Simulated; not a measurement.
# C₁₀H₇F₃O₂: single points with varied inputs, part 2 of 2

Gaussian basis; the settings change from run to run. The steps go on from the part before.

## Step 8: wB97M-V/aug-cc-pVTZ

Set apart from the defaults: multiplicity 3, high accuracy.

Contents of in.yaml:

```yaml
crystal:
  periodic: [false, false, false]
  atoms:
    - {symbol: O, position_ang: [-1.997603, 0.035073, 0.161544]}
    - {symbol: C, position_ang: [-0.816418, 0.277516, 0.101484]}
    - {symbol: C, position_ang: [-0.329793, 1.536736, -0.606982]}
    - {symbol: C, position_ang: [-1.493240, 2.272696, -1.210448]}
    - {symbol: O, position_ang: [-2.069073, 3.174962, -0.684016]}
    - {symbol: C, position_ang: [-1.897420, 1.838509, -2.640786]}
    - {symbol: F, position_ang: [-1.052820, 2.428537, -3.504190]}
    - {symbol: F, position_ang: [-1.783205, 0.520175, -2.811059]}
    - {symbol: F, position_ang: [-3.127332, 2.203562, -2.941661]}
    - {symbol: C, position_ang: [0.201954, -0.611220, 0.712995]}
    - {symbol: C, position_ang: [1.564106, -0.322382, 0.684033]}
    - {symbol: C, position_ang: [2.472519, -1.184796, 1.275419]}
    - {symbol: C, position_ang: [2.025017, -2.341297, 1.896164]}
    - {symbol: C, position_ang: [0.667552, -2.635962, 1.927955]}
    - {symbol: C, position_ang: [-0.239847, -1.775088, 1.340898]}
    - {symbol: H, position_ang: [0.405220, 1.269799, -1.371451]}
    - {symbol: H, position_ang: [0.150412, 2.196877, 0.119217]}
    - {symbol: H, position_ang: [1.926241, 0.578747, 0.203848]}
    - {symbol: H, position_ang: [3.531001, -0.954428, 1.251925]}
    - {symbol: H, position_ang: [2.736602, -3.016718, 2.357197]}
    - {symbol: H, position_ang: [0.319865, -3.540306, 2.413318]}
    - {symbol: H, position_ang: [-1.303138, -1.981191, 1.353296]}
basis:
  gaussian: {orbitals: aug-cc-pVTZ}
magnetization: {spin_polarized: true, initial_magnetization: 2}
hamiltonian: {xc: {name: wB97M-V}}
accuracy: high
```

Started as:

```console
$ dft run in.yaml --threads 11 --pin off --events-out ev --progress --plain --max-ram 174080MiB --backend cuda --devices 0, --max-vram 75GiB
```

Log, cut to the lines that bear on the results:

```text
Functional definition: wB97M-V
  name "wB97M-V"
  cite "Mardirossian & Head-Gordon, J. Chem. Phys. 144, 214110 (2016) doi:10.1063/1.4952647"
  cite "Becke, J. Chem. Phys. 107, 8554 (1997) doi:10.1063/1.475007"
  cite "Vydrov & Van Voorhis, J. Chem. Phys. 133, 244103 (2010) doi:10.1063/1.3521275"
  # Of w^i u^j: cxij and so on, Table III.
[...]
  gx(w, u) = 1 - cx + cx01*u + cx10*w
  gss(w, u) = css00 + css04*u^4 + css10*w + css20*w^2 + css43*w^4*u^3
  gos(w, u) = cos00 + cos10*w + (cos20 + cos21*u)*w^2 + (cos60 + cos61*u)*w^6
[...]
      + integral(e_c_pw_mod_opposite_spin*gos(b97_w_opposite, b97_u_opposite)) + vv10(b, c)
12824 factors; integrals over basis functions are off by at most 7.2e-8 eV
1321 factors; integrals over basis functions are off by at most 1.8e-9 eV
[...]
mean field -22726.60944420 eV, -835.1874924250 hartree, gradient 2.9e-8 eV, S^2 2.025485; 2 other end points of the search recorded, 0 dependent functions left out
reference -22726.60945495 eV, -835.1874928201 hartree; 56, 54 occupied and 795, 797 virtual orbitals, 12824 factors
Total energy: -22726.60945495 eV, -835.1874928201 hartree
```

Wall time 34 s (1 × H100 with 11 threads of AMD EPYC 7R13, shared host); peak host memory 5 GiB.

⟨S²⟩ 2.025.

## Step 9: r2SCAN0/x2c-TZVPPall

Set apart from the defaults: unrestricted orbitals, atoms shaken by 0.03 Å, a point charge of -1.00 e beside it, D3(BJ) dispersion, the search for lower states set to full.

Contents of in.yaml:

```yaml
crystal:
  periodic: [false, false, false]
  atoms:
    - {symbol: O, position_ang: [-1.999535, 0.072044, 0.175013]}
    - {symbol: C, position_ang: [-0.827359, 0.279457, 0.126453]}
    - {symbol: C, position_ang: [-0.385407, 1.520406, -0.595576]}
    - {symbol: C, position_ang: [-1.528436, 2.293794, -1.182018]}
    - {symbol: O, position_ang: [-2.046876, 3.164073, -0.626243]}
    - {symbol: C, position_ang: [-1.905337, 1.892351, -2.656536]}
    - {symbol: F, position_ang: [-1.075874, 2.372298, -3.481179]}
    - {symbol: F, position_ang: [-1.738919, 0.543466, -2.793711]}
    - {symbol: F, position_ang: [-3.146317, 2.234166, -2.885819]}
    - {symbol: C, position_ang: [0.188018, -0.679503, 0.690919]}
    - {symbol: C, position_ang: [1.530553, -0.346407, 0.616097]}
    - {symbol: C, position_ang: [2.473553, -1.176662, 1.305952]}
    - {symbol: C, position_ang: [2.022557, -2.354700, 1.875869]}
    - {symbol: C, position_ang: [0.717141, -2.622278, 1.938095]}
    - {symbol: C, position_ang: [-0.247408, -1.766373, 1.314441]}
    - {symbol: H, position_ang: [0.457274, 1.314225, -1.360345]}
    - {symbol: H, position_ang: [0.150376, 2.234897, 0.122278]}
    - {symbol: H, position_ang: [1.983462, 0.648319, 0.227655]}
    - {symbol: H, position_ang: [3.513227, -0.968935, 1.244690]}
    - {symbol: H, position_ang: [2.676852, -3.056846, 2.373319]}
    - {symbol: H, position_ang: [0.324482, -3.479103, 2.437762]}
    - {symbol: H, position_ang: [-1.287748, -1.940437, 1.377908]}
basis:
  gaussian: {orbitals: x2c-TZVPPall, point_charges: [{charge: -1.00, position_ang: [8.064, 0.533, -0.718]}]}
magnetization: {spin_polarized: true, initial_magnetization: 0}
hamiltonian: {xc: {name: r2SCAN0}, dispersion: d3bj}
scf: {lower_state_search: full}
output: {forces: true}
```

Launched as before.

Log, cut to the lines that bear on the results:

```text
Warning: the engine holds no damping parameters fitted to this dispersion correction and functional, so the run takes those fitted to r2scan0 beside the three-body term, which d3bj leaves out (hamiltonian.dispersion, under Limitations)
Functional definition: r2SCAN0
  name "r2SCAN0"
  cite "Bursch, Neugebauer, Ehlert & Grimme, J. Chem. Phys. 156, 134105 (2022) doi:10.1063/5.0086040"
  cite "Furness, Kaplan, Ning, Perdew & Sun, J. Phys. Chem. Lett. 11, 8208 (2020) doi:10.1021/acs.jpclett.0c02405"
  cite "Furness, Kaplan, Ning, Perdew & Sun, J. Phys. Chem. Lett. 11, 9248 (2020) doi:10.1021/acs.jpclett.0c03077"
  parent r2scan
[...]
2983 factors; their error is unknown
[...]
mean field -22736.77719566 eV, -835.5611503993 hartree, gradient 6.9e-5 eV, S^2 0.000000; 1 other end points of the search recorded, 0 dependent functions left out
[...]
reference -22736.77720842 eV, -835.5611508682 hartree; 55, 55 occupied and 508, 508 virtual orbitals, 2983 factors
[...]
Atom 11 at     2.473553    -1.176662     1.305952 Å, force    -1.643911     0.637644    -1.906704 eV/Å
Atom 12 at     2.022557    -2.354700     1.875869 Å, force     1.687643     0.246085     0.633473 eV/Å
Atom 13 at     0.717141    -2.622278     1.938095 Å, force    -3.867664     0.605227    -1.039932 eV/Å
Atom 14 at    -0.247408    -1.766373     1.314441 Å, force     1.420955    -2.824605     2.027973 eV/Å
Atom 15 at     0.457274     1.314225    -1.360345 Å, force    -1.612367     0.046738     1.013773 eV/Å
Atom 16 at     0.150376     2.234897     0.122278 Å, force    -0.924072    -1.041314    -0.750907 eV/Å
Atom 17 at     1.983462     0.648319     0.227655 Å, force    -1.327238    -2.047884     0.420155 eV/Å
Atom 18 at     3.513227    -0.968935     1.244690 Å, force     0.569983     0.303420     0.096007 eV/Å
Atom 19 at     2.676852    -3.056846     2.373319 Å, force     0.351872     0.255920    -0.158543 eV/Å
Atom 20 at     0.324482    -3.479103     2.437762 Å, force     0.083469    -0.482255     0.238968 eV/Å
Atom 21 at    -1.287748    -1.940437     1.377908 Å, force    -0.765517    -0.297045     0.068265 eV/Å
Dipole moment:     1.258474    -0.294334     0.222749 e Å
```

Wall time 6.5 s (1 × H100 with 11 threads of AMD EPYC 7R13, shared host); peak host memory 1.6 GiB.

Largest force 4.056 eV/Å, dipole 6.30 D, ⟨S²⟩ 0.000.

## Step 10: PBE0-DH/def2-TZVPD

Options: a point charge of 1.00 e beside it, high accuracy.

Contents of in.yaml:

```yaml
crystal:
  periodic: [false, false, false]
  atoms:
    - {symbol: O, position_ang: [-1.997603, 0.035073, 0.161544]}
    - {symbol: C, position_ang: [-0.816418, 0.277516, 0.101484]}
    - {symbol: C, position_ang: [-0.329793, 1.536736, -0.606982]}
    - {symbol: C, position_ang: [-1.493240, 2.272696, -1.210448]}
    - {symbol: O, position_ang: [-2.069073, 3.174962, -0.684016]}
    - {symbol: C, position_ang: [-1.897420, 1.838509, -2.640786]}
    - {symbol: F, position_ang: [-1.052820, 2.428537, -3.504190]}
    - {symbol: F, position_ang: [-1.783205, 0.520175, -2.811059]}
    - {symbol: F, position_ang: [-3.127332, 2.203562, -2.941661]}
    - {symbol: C, position_ang: [0.201954, -0.611220, 0.712995]}
    - {symbol: C, position_ang: [1.564106, -0.322382, 0.684033]}
    - {symbol: C, position_ang: [2.472519, -1.184796, 1.275419]}
    - {symbol: C, position_ang: [2.025017, -2.341297, 1.896164]}
    - {symbol: C, position_ang: [0.667552, -2.635962, 1.927955]}
    - {symbol: C, position_ang: [-0.239847, -1.775088, 1.340898]}
    - {symbol: H, position_ang: [0.405220, 1.269799, -1.371451]}
    - {symbol: H, position_ang: [0.150412, 2.196877, 0.119217]}
    - {symbol: H, position_ang: [1.926241, 0.578747, 0.203848]}
    - {symbol: H, position_ang: [3.531001, -0.954428, 1.251925]}
    - {symbol: H, position_ang: [2.736602, -3.016718, 2.357197]}
    - {symbol: H, position_ang: [0.319865, -3.540306, 2.413318]}
    - {symbol: H, position_ang: [-1.303138, -1.981191, 1.353296]}
basis:
  gaussian: {orbitals: def2-TZVPD, point_charges: [{charge: 1.00, position_ang: [7.922, 0.959, -0.735]}]}
hamiltonian: {xc: {name: PBE0-DH}}
accuracy: high
```

Same command.

Log, cut to the lines that bear on the results:

```text
Functional definition: PBE0-DH
  name "PBE0-DH"
  cite "Brémond & Adamo, J. Chem. Phys. 135, 024106 (2011) doi:10.1063/1.3604569"
  cite "Perdew, Burke & Ernzerhof, Phys. Rev. Lett. 77, 3865 (1996) doi:10.1103/PhysRevLett.77.3865"
[...]
10344 factors; integrals over basis functions are off by at most 5.0e-8 eV
[...]
mean field -22701.50798445 eV, -834.2650307938 hartree, gradient 9.6e-8 eV, S^2 0.000000; 0 other end points of the search recorded, 0 dependent functions left out
15 core orbitals not correlated: weight in the atoms' cores, before any rotation towards them, 1.000 or more for the frozen orbitals, at most 0.000 for the correlated occupied ones
reference -22701.50798855 eV, -834.2650309445 hartree; 40, 40 occupied and 578, 578 virtual orbitals, 10344 factors
second order -91.50706148 eV of doubles, -0.00000000 eV of singles
Total energy: -22712.94637124 eV, -834.6853837549 hartree
```

Wall time 15 s (1 × H100 with 11 threads of AMD EPYC 7R13, shared host); peak host memory 14 GiB.

## Step 11: The runs in one table

| level | charge | multiplicity | geometry | functions | energy (eV) | time |
| --- | --- | --- | --- | --- | --- | --- |
| SPW92/aug-pcseg-2 | 0 | 1 | relaxed | 851 | -22561.544 | 19 s |
| wB97X-V/aug-cc-pVTZ | 0 | 1 | relaxed | 851 | -22730.023 | 25 s |
| PBE0-DH/ANO-RCC-VTZP | 0 | 1 | shaken | 548 | -22719.934 | 11 s |
| HSE06/aug-pcseg-2 | 0 | 1 | relaxed | 851 | -22711.794 | 6.5 s |
| LC-wPBE/cc-pVTZ-DK | 0 | 1 | scaled | 548 | -22703.416 | 3.7 s |
| B3LYP5/x2c-TZVPPall | 0 | 1 | scaled | 563 | -22738.900 | 11 s |
| wB97M-V/aug-cc-pVTZ | 0 | 3 | relaxed | 851 | -22726.609 | 34 s |
| r2SCAN0/x2c-TZVPPall | 0 | 1 | shaken, point charge | 563 | -22737.009 | 6.5 s |
| PBE0-DH/def2-TZVPD | 0 | 1 | relaxed, point charge | 633 | -22712.946 | 15 s |

## Step 12: Outcome

What follows sums up all 2 parts.

| quantity | value |
| --- | --- |
| runs | 9 |
| quickest | LC-wPBE/cc-pVTZ-DK, 3.7 s |
| slowest | wB97M-V/aug-cc-pVTZ, 34 s |
| spread of total energies, same state and geometry | 168.5 eV |
| dipole, same state and geometry | 5.66 to 5.72 D |

wB97M-V/aug-cc-pVTZ took 9 times as long as LC-wPBE/cc-pVTZ-DK. The jobs differ in tasks and options as well as level. The totals spread over 168 eV; they can't be compared across methods or bases. At the PBE0-D4/def2-TZVP geometry and in the same state, runs without warnings or point charges leave forces up to 0.64 eV/Å (SPW92/aug-pcseg-2), against 12.9 eV/Å where the atoms were moved.
